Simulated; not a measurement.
# BW2: a line through an energy map

Aim: follow the energy of BW₂ (I4/mcm, No. 140; 6 atoms in the cell) along one coordinate, c/a of the conventional cell, with the other held at volume per atom = 13.42 Å³.

Program: an electronic-structure code. Level of theory: DFT PBE, scalar-relativistic, plane waves, PAW. These are calculated values, not measurements.

16 further runs of the same task are left out: 1 that didn't finish, 15 set aside as unsound or not needed.

**1. Starting point**

It takes space group I4/mcm (No. 140, tetragonal). The conventional cell has a = 5.580 Å, b = 5.580 Å, c = 4.790 Å, α = 90.00°, β = 90.00°, γ = 90.00°. Around B (site symmetry 422) lie 8 W at 2.39 Å and 2 B at 2.40 Å. W (site symmetry m2m) is surrounded by 4 B at 2.39 Å and 3 W at 2.69 to 2.71 Å.

As a file:

```cif
data_structure
_symmetry_space_group_name_H-M 'P 1'
_symmetry_Int_Tables_number 1
_cell_length_a 4.6157
_cell_length_b 4.6157
_cell_length_c 4.6157
_cell_angle_alpha 105.621
_cell_angle_beta 105.621
_cell_angle_gamma 117.481
_cell_volume 74.58
loop_
_atom_site_label
_atom_site_type_symbol
_atom_site_fract_x
_atom_site_fract_y
_atom_site_fract_z
_atom_site_occupancy
B1 B 0.25000 0.25000 0.00000 1
B2 B 0.75000 0.75000 0.00000 1
W1 W 0.67013 0.17013 0.84025 1
W2 W 0.17013 0.32987 0.50000 1
W3 W 0.32987 0.82987 0.15975 1
W4 W 0.82987 0.67013 0.50000 1
```

It is the result of an earlier relaxation at this level (volume 12.43 Å³/atom; gap on the mesh: none (metal)).

**2. The scan**

The energy is mapped over volume and the cell's shape.

First coordinate, volume per atom: 7 values from 10.94 to 13.92 Å³. Second coordinate, c/a of the conventional cell: 7 values from 0.792 to 0.930.

Nothing else is relaxed (fractional coordinates fixed). Energies count from the relaxed crystal. Points are written as (first, second).

**3. The run at (13.42 Å³, 0.792)**

File input.yaml:

```yaml
crystal:
  lattice:
    - [-2.9399700885, 2.9399700885, 2.3296322982]
    - [2.9399700885, -2.9399700885, 2.3296322982]
    - [2.9399700885, 2.9399700885, -2.3296322982]
  atoms:
    - { symbol: B, position: [0.25, 0.25, 0.0] }
    - { symbol: B, position: [0.75, 0.75, 0.0] }
    - { symbol: W, position: [0.6701260166, 0.1701260166, 0.8402520332] }
    - { symbol: W, position: [0.1701260166, 0.3298739834, 0.5] }
    - { symbol: W, position: [0.3298739834, 0.8298739834, 0.1597479667] }
    - { symbol: W, position: [0.8298739834, 0.6701260166, 0.5] }
basis:
  ecutwfc: 520.0
kpoints:
  mp_grid: { grid: [12, 12, 12] }
hamiltonian:
  xc: pbe
  pseudopotentials: { kind: paw }
scf:
  occupations: { method: gaussian, width: 0.15 }
output:
  forces: true
  stress: true
  eigenvalues: true
```

Command:

```sh
dft run input.yaml --threads 4 --pin off --max-ram 8192MiB --backend cpu --events-out ev --progress --plain --runs-dir out
```

Standard output (excerpt; [...] marks lines left out):

```text
Warning: RAYON_NUM_THREADS=4 ignored (pool sized by the plan → 4); use --threads N
[...]
Pseudopotentials: kind: paw
Pseudopotential: B, paw, valence charge 3, recommended cutoff 420 eV (normal), B.paw
Pseudopotential: W, paw, valence charge 14, recommended cutoff 420 eV (normal), W.paw
Functional definition: PBE
[...]
Crystal: 6 atoms, lattice volume = 80.544 Å³
Basis set: ecut = 520 eV, 2153 PW (Γ), exchange–correlation on 72×72×72 points (8 copies of the dense FFT grid, shifted against one another)
Bands: 38, of which v1, the nominal top of the filled ones, is band 31 counted from 1 (30 counted from 0)
Symmetry: 16 space group operations
Space group: I4/mcm (ITA 140), of the structure as read, at distance tolerance 4.3e-5 Å
k-points: 163 of 1728
[...]
SCF iter   1: F=—  HF=-41852.051994 eV  |F-HF|=—  |Δ(HF+E_count)|=         —  Δρ=3.50e-3  dr2=4.62e-3  ethr=1.77e-3  ⟨swp⟩=4.6  Hψ=24211  notcnv=0
[...]
SCF iter   6: F=-41852.052007 eV  HF=-41852.052007 eV  |F-HF|=8.00e-11  |Δ(HF+E_count)|=  1.24e-10  Δρ=6.96e-7  dr2=2.75e-10  ethr=2.05e-11  ⟨swp⟩=5.9  Hψ=21089  notcnv=0
[...]
SCF converged after 6 iterations
Free energy (F): -41852.052007 eV
[...]
E sigma→0 (E₀):  -41852.029466 eV
Entropy (-TS):   -0.045080 eV (-7.513 meV/atom)
Fermi energy:    19.646744 eV
[...]
--- Forces (eV/Å), atoms counted from 1 ---
  atom   1  B      0.00000000     0.00000000     0.00000000
  atom   2  B      0.00000000    -0.00000000    -0.00000000
  atom   3  W     -0.06159794    -0.06159794    -0.00000000
  atom   4  W      0.06159794    -0.06159794     0.00000000
  atom   5  W      0.06159794     0.06159794     0.00000000
  atom   6  W     -0.06159794     0.06159794    -0.00000000
[...]
--- Stress (GPa, compression-positive) ---
      -26.660340       0.000000      -0.000000
        0.000000     -26.660340       0.000000
       -0.000000       0.000000      -7.859673
  P = ⅓ Tr σ = -20.3935 GPa (-203.935 kbar)
--- Band table (eV; the first three rows and the last of 163) ---
[...]
```

Run time: 16 s. Hardware: 4 threads of Arm Neoverse N1, shared host; peak memory 0.74 GiB.

Energy on the map's scale: 114 meV/atom.

**4. Point (13.42 Å³, 0.814)**

Edit input.yaml of step 3 so:

```diff
@@ -2,5 +2,5 @@
   lattice:
-    - [-2.9399700885, 2.9399700885, 2.3296322982]
-    - [2.9399700885, -2.9399700885, 2.3296322982]
-    - [2.9399700885, 2.9399700885, -2.3296322982]
+    - [-2.9139706444, 2.9139706444, 2.3713893104]
+    - [2.9139706444, -2.9139706444, 2.3713893104]
+    - [2.9139706444, 2.9139706444, -2.3713893104]
   atoms:
```

Command:

```sh
dft run input.yaml --threads 4 --pin off --max-ram 8192MiB --backend cpu --events-out ev --progress --plain --runs-dir out
```

Standard output (excerpt; [...] marks lines left out):

```text
Warning: RAYON_NUM_THREADS=4 ignored (pool sized by the plan → 4); use --threads N
[...]
[... 4 set-up lines as earlier in the session ...]
[...]
Crystal: 6 atoms, lattice volume = 80.544 Å³
Basis set: ecut = 520 eV, 2161 PW (Γ), exchange–correlation on 72×72×72 points (8 copies of the dense FFT grid, shifted against one another)
Bands: 38, of which v1, the nominal top of the filled ones, is band 31 counted from 1 (30 counted from 0)
[... 2 set-up lines as earlier in the session ...]
k-points: 163 of 1728
[...]
SCF iter   1: F=—  HF=-41852.192735 eV  |F-HF|=—  |Δ(HF+E_count)|=         —  Δρ=3.73e-3  dr2=5.37e-3  ethr=1.77e-3  ⟨swp⟩=4.5  Hψ=24148  notcnv=0
[...]
SCF iter   6: F=-41852.192691 eV  HF=-41852.192691 eV  |F-HF|=9.46e-11  |Δ(HF+E_count)|=  5.97e-10  Δρ=7.41e-7  dr2=2.98e-10  ethr=2.57e-11  ⟨swp⟩=6.1  Hψ=21243  notcnv=0
[...]
SCF converged after 6 iterations
Free energy (F): -41852.192691 eV
[...]
E sigma→0 (E₀):  -41852.170633 eV
Entropy (-TS):   -0.044114 eV (-7.352 meV/atom)
Fermi energy:    19.644619 eV
[...]
--- Forces (eV/Å), atoms counted from 1 ---
  atom   1  B     -0.00000000     0.00000000     0.00000000
  atom   2  B      0.00000000     0.00000000     0.00000000
  atom   3  W     -0.00269392    -0.00269392     0.00000000
  atom   4  W      0.00269392    -0.00269392     0.00000000
  atom   5  W      0.00269392     0.00269392     0.00000000
  atom   6  W     -0.00269392     0.00269392     0.00000000
[...]
--- Stress (GPa, compression-positive) ---
      -25.254069      -0.000000       0.000000
       -0.000000     -25.254069      -0.000000
       -0.000000       0.000000     -12.596651
  P = ⅓ Tr σ = -21.0349 GPa (-210.349 kbar)
--- Band table (eV; the first three rows and the last of 163) ---
[...]
```

Wall time 15 s (4 threads of Arm Neoverse N1, shared host); peak memory 0.75 GiB.

On the map this point reads 90 meV/atom.

**5. Point (13.42 Å³, 0.836)**

Edit input.yaml of step 4 so:

```diff
@@ -2,5 +2,5 @@
   lattice:
-    - [-2.9139706444, 2.9139706444, 2.3713893104]
-    - [2.9139706444, -2.9139706444, 2.3713893104]
-    - [2.9139706444, 2.9139706444, -2.3713893104]
+    - [-2.8880605379, 2.8880605379, 2.4141298037]
+    - [2.8880605379, -2.8880605379, 2.4141298037]
+    - [2.8880605379, 2.8880605379, -2.4141298037]
   atoms:
```

Command:

```sh
dft run input.yaml --threads 4 --pin off --max-ram 8192MiB --backend cpu --events-out ev --progress --plain --runs-dir out
```

Standard output (excerpt; [...] marks lines left out):

```text
[...]
SCF converged after 6 iterations
Free energy (F): -41852.277509 eV
[...]
E sigma→0 (E₀):  -41852.256202 eV
Entropy (-TS):   -0.042614 eV (-7.102 meV/atom)
Fermi energy:    19.643516 eV
[...]
--- Forces (eV/Å), atoms counted from 1 ---
  atom   1  B     -0.00000000     0.00000000     0.00000000
  atom   2  B      0.00000000     0.00000000     0.00000000
  atom   3  W      0.03926329     0.03926329     0.00000000
  atom   4  W     -0.03926329     0.03926329     0.00000000
  atom   5  W     -0.03926329    -0.03926329     0.00000000
  atom   6  W      0.03926329    -0.03926329     0.00000000
[...]
--- Stress (GPa, compression-positive) ---
      -23.494212       0.000000      -0.000000
        0.000000     -23.494212      -0.000000
        0.000000      -0.000000     -17.295463
  P = ⅓ Tr σ = -21.4280 GPa (-214.280 kbar)
--- Band table (eV; the first three rows and the last of 163) ---
[...]
```

Run time: 15 s. Hardware: 4 threads of Arm Neoverse N1, shared host; peak memory 0.74 GiB.

On the map this point reads 76 meV/atom.

**6. Point (13.42 Å³, 0.858)**

Edit input.yaml of step 5 so:

```diff
@@ -2,5 +2,5 @@
   lattice:
-    - [-2.8880605379, 2.8880605379, 2.4141298037]
-    - [2.8880605379, -2.8880605379, 2.4141298037]
-    - [2.8880605379, 2.8880605379, -2.4141298037]
+    - [-2.8625019325, 2.8625019325, 2.4574326576]
+    - [2.8625019325, -2.8625019325, 2.4574326576]
+    - [2.8625019325, 2.8625019325, -2.4574326576]
   atoms:
```

Command:

```sh
dft run input.yaml --threads 4 --pin off --max-ram 8192MiB --backend cpu --events-out ev --progress --plain --runs-dir out
```

Standard output (excerpt; [...] marks lines left out):

```text
[...]
SCF converged after 6 iterations
Free energy (F): -41852.304146 eV
[...]
E sigma→0 (E₀):  -41852.283556 eV
Entropy (-TS):   -0.041180 eV (-6.863 meV/atom)
Fermi energy:    19.642550 eV
[...]
--- Forces (eV/Å), atoms counted from 1 ---
  atom   1  B      0.00000000     0.00000000     0.00000000
  atom   2  B      0.00000000     0.00000000     0.00000000
  atom   3  W      0.07629105     0.07629105     0.00000000
  atom   4  W     -0.07629105     0.07629105     0.00000000
  atom   5  W     -0.07629105    -0.07629105     0.00000000
  atom   6  W      0.07629105    -0.07629105     0.00000000
[...]
--- Stress (GPa, compression-positive) ---
      -21.500580      -0.000000       0.000000
       -0.000000     -21.500580       0.000000
        0.000000      -0.000000     -21.659613
  P = ⅓ Tr σ = -21.5536 GPa (-215.536 kbar)
--- Band table (eV; the first three rows and the last of 163) ---
[...]
```

It took 16 s on 4 threads of Arm Neoverse N1, shared host; peak memory 0.74 GiB.

On the map this point reads 72 meV/atom.

**7. The run at (13.42 Å³, 0.882)**

Edit input.yaml of step 6 so:

```diff
@@ -2,5 +2,5 @@
   lattice:
-    - [-2.8625019325, 2.8625019325, 2.4574326576]
-    - [2.8625019325, -2.8625019325, 2.4574326576]
-    - [2.8625019325, 2.8625019325, -2.4574326576]
+    - [-2.8371619096, 2.8371619096, 2.5015256557]
+    - [2.8371619096, -2.8371619096, 2.5015256557]
+    - [2.8371619096, 2.8371619096, -2.5015256557]
   atoms:
@@ -25 +25,5 @@
   eigenvalues: true
+  write_density: true
+  write_potential: true
+  elf: true
+  volumetric_format: npy
```

Command:

```sh
dft run input.yaml --threads 4 --pin off --max-ram 8192MiB --backend cpu --events-out ev --progress --plain --runs-dir out
```

Standard output (excerpt; [...] marks lines left out):

```text
Warning: RAYON_NUM_THREADS=4 ignored (pool sized by the plan → 4); use --threads N
[...]
[... 4 set-up lines as earlier in the session ...]
[...]
Crystal: 6 atoms, lattice volume = 80.544 Å³
Basis set: ecut = 520 eV, 2185 PW (Γ), exchange–correlation on 72×72×72 points (8 copies of the dense FFT grid, shifted against one another)
Bands: 38, of which v1, the nominal top of the filled ones, is band 31 counted from 1 (30 counted from 0)
[... 2 set-up lines as earlier in the session ...]
k-points: 163 of 1728
[...]
SCF iter   1: F=—  HF=-41852.276204 eV  |F-HF|=—  |Δ(HF+E_count)|=         —  Δρ=4.61e-3  dr2=7.71e-3  ethr=1.77e-3  ⟨swp⟩=4.6  Hψ=24099  notcnv=0
[...]
SCF iter   6: F=-41852.276259 eV  HF=-41852.276259 eV  |F-HF|=2.18e-11  |Δ(HF+E_count)|=  2.55e-10  Δρ=7.83e-7  dr2=3.20e-10  ethr=2.97e-11  ⟨swp⟩=10.3  Hψ=38335  notcnv=0
[...]
SCF converged after 6 iterations
Free energy (F): -41852.276259 eV
[...]
E sigma→0 (E₀):  -41852.257105 eV
Entropy (-TS):   -0.038308 eV (-6.385 meV/atom)
Fermi energy:    19.638104 eV
[...]
--- Forces (eV/Å), atoms counted from 1 ---
  atom   1  B      0.00000000    -0.00000000     0.00000000
  atom   2  B      0.00000000    -0.00000000     0.00000000
  atom   3  W      0.12393021     0.12393021     0.00000000
  atom   4  W     -0.12393021     0.12393021     0.00000000
  atom   5  W     -0.12393021    -0.12393021     0.00000000
  atom   6  W      0.12393021    -0.12393021     0.00000000
[...]
--- Stress (GPa, compression-positive) ---
      -19.409110       0.000000       0.000000
        0.000000     -19.409110      -0.000000
        0.000000       0.000000     -25.471345
  P = ⅓ Tr σ = -21.4299 GPa (-214.299 kbar)
--- Band table (eV; the first three rows and the last of 163) ---
[...]
```

Wall time 22 s (4 threads of Arm Neoverse N1, shared host); peak memory 0.75 GiB.

Axes a, b and c in the maps are those of this run's conventional cell (a, b, c = 5.674, 5.674, 5.003 Å).

Density in a lattice plane of the grid's cell (edges 5.67 and 5.67 Å, at 0.000 of the third edge), which holds W.

Ten even steps from ' ' (0.28 e/Å³) to '@' (5.11 e/Å³):
```
                          ..::==++==::..        
                          ::**@@@@@@##--        
                          ==%%@@%%@@@@++..      
    ::--==--::            --%%@@%%@@@@==..      
  ::++%%@@@@**::          ::++%%@@@@**::        
  --%%@@%%@@@@==..          ::--==--::          
  ==%%@@%%@@@@++..                              
  ::**@@@@@@##--                                
  ..::==++==::..                                
                                                
                                  ..::==++==::..
                                  --##@@@@@@**::
                                ..++@@@@%%@@%%==
            ::--==--::          ..==@@@@%%@@%%--
          ::**@@@@%%++::          ::**@@@@%%++::
        ..==@@@@%%@@%%--            ::--==--::  
        ..++@@@@%%@@%%==                        
          --##@@@@@@**::                        
          ..::==++==::..                        
                                                
```
Columns run along the first of these edges and rows up along the second, over one cell in 24 and 20 even steps from the bottom left corner. Atoms in the plane (fractional): W at (0.17, 0.67), W at (0.33, 0.17), W at (0.83, 0.33), W at (0.67, 0.83).

ELF in the same plane.

Ten even steps from '0' (0.10) to '9' (0.74):
```
444443332345445788632244
432223344553258878972134
321222223542278403983134
225777532342279414983233
259999962243259999962243
279514983233225777532342
278303983134321222223542
258878972134432223344553
445788632244444443332345
643222223444544432222234
454323334444444223688754
235544332223443127987885
224532222212343138930387
224323577752233238941597
234226999995234226999995
233238941497224323577752
343138930487224532222212
443127987885235544332223
444223688754454323334444
544432222234543222223444
```
Columns run along the first of these edges and rows up along the second, over one cell in 24 and 20 even steps from the bottom left corner. Atoms in the plane (fractional): W at (0.17, 0.67), W at (0.33, 0.17), W at (0.83, 0.33), W at (0.67, 0.83).

Both are smooth fields of the valence electrons: close to the nuclei they are not physical.

Maxima of ELF outside the ion cores: 0.73 beside B, off the lines to its neighbours, 0.9 Å from B; 0.48 between the atoms, 1.8 Å from W; 0.48 on the W–W line, 1.4 Å from W.

Energy on the map's scale: 76 meV/atom.

(Part 1 of 2 ends here.)
